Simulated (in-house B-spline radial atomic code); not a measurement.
# Cs⁺: ionisation energy by several methods

Wanted: one ionisation energy, Cs⁺ to configuration [Kr] 4d10 5s2 5p5, up the ladder of functionals.

Program: in-house B-spline radial atomic code version 1. Level of theory: non-relativistic, several functionals, spin-polarised; spherical all-electron atom at the radial basis limit. These are calculated values, not measurements, unless marked.

**1. The system**

```
element       : caesium (Z = 55)
charge        : +1
electrons     : 54
configuration : [Kr] 4d10 5s2 5p6
nucleus       : point
```

The outer shells:

[Kr] 4d10 5s2 5p6
```
[Kr] core
4d [↑↓][↑↓][↑↓][↑↓][↑↓]
5s [↑↓]
5p [↑↓][↑↓][↑↓]
```

Where spins are not typed, each open shell is filled with up spins first.

**2. AM05, a GGA**

Settings, as recorded:

```ini
Z = 55
electrons = 54.0
configuration = [Kr] 4d10 5s2 5p6
hamiltonian = nr
method = am05
spin_polarised = True
```

**3. SCAN, a meta-GGA**

Changes to the settings of step 2:

```diff
@@ -4,3 +4,3 @@
 hamiltonian = nr
-method = am05
+method = scan,scan
 spin_polarised = True
```

**4. LDA (VWN5)**

Settings, as recorded:

```ini
Z = 55
electrons = 54.0
configuration = [Kr] 4d10 5s2 5p6
hamiltonian = nr
method = lda,vwn
spin_polarised = True
```

**5. r2SCAN, a meta-GGA**

Settings, as recorded:

```ini
Z = 55
electrons = 54.0
configuration = [Kr] 4d10 5s2 5p6
hamiltonian = nr
method = r2scan
spin_polarised = True
```

**6. BLYP, a GGA**

Settings, as recorded:

```ini
Z = 55
electrons = 54.0
configuration = [Kr] 4d10 5s2 5p6
hamiltonian = nr
method = b88,lyp
spin_polarised = True
```

**7. revTPSS, a meta-GGA**

Settings, as recorded:

```ini
Z = 55
electrons = 54.0
configuration = [Kr] 4d10 5s2 5p6
hamiltonian = nr
method = revtpss,revtpss
spin_polarised = True
```

The tabulated ionisation energy is 23.1575 ± 6e-05 eV (measured; NIST Atomic Spectra Database). What does each method give, and which comes nearest?

The runs gave:

| method | rung | total energy (hartree) | ΔSCF (eV) | −ε highest (eV) | ΔSCF less tabulated (eV) |
| --- | --- | --- | --- | --- | --- |
| LDA (VWN5) | LDA | -7550.4167 | 23.592 | 18.800 (5p up) | +0.434 |
| AM05 | GGA | -7550.5944 | 23.399 | 18.634 (5p up) | +0.241 |
| BLYP | GGA | -7556.5648 | 23.205 | 18.440 (5p up) | +0.047 |
| SCAN | meta-GGA | -7556.9821 | 23.740 | 19.061 (5p up) | +0.583 |
| r2SCAN | meta-GGA | -7556.4970 | 23.744 | 19.060 (5p up) | +0.586 |
| revTPSS | meta-GGA | -7555.0311 | 23.553 | 18.837 (5p up) | +0.395 |

**Reading.** Against the tabulated ionisation energy, 23.1575 ± 6e-05 eV (measured; NIST Atomic Spectra Database), the best here is BLYP (+0.047 eV) and the worst r2SCAN (+0.586 eV, or 2.5 %). Mean absolute error by rung (exchange-only levels left out): LDA 0.43 eV, GGA 0.14 eV, meta-GGA 0.52 eV. These runs lack relativity altogether, which can outweigh the gaps between the methods, so the nearest may be so by luck. These runs leave out relativity, which matters at this nuclear charge. Open shells are averaged (over orientations, and over spins where the run is restricted), while tables refer to the lowest levels. For the semilocal functionals minus the highest level recovers only 79 to 80 % of their own ΔSCF value, a mark of self-interaction.

Members of this set that are not shown: 12 used exact exchange with fractional occupations of an open shell, which is unsound here.

**Sources of the measured values.**

NIST Atomic Spectra Database reports: ionisation energy of Cs⁺ 23.1575 eV.

Cost: 6 timed runs behind this needed 0.22 to 0.42 s of wall time each (median 0.39 s), on one thread (processor not recorded).
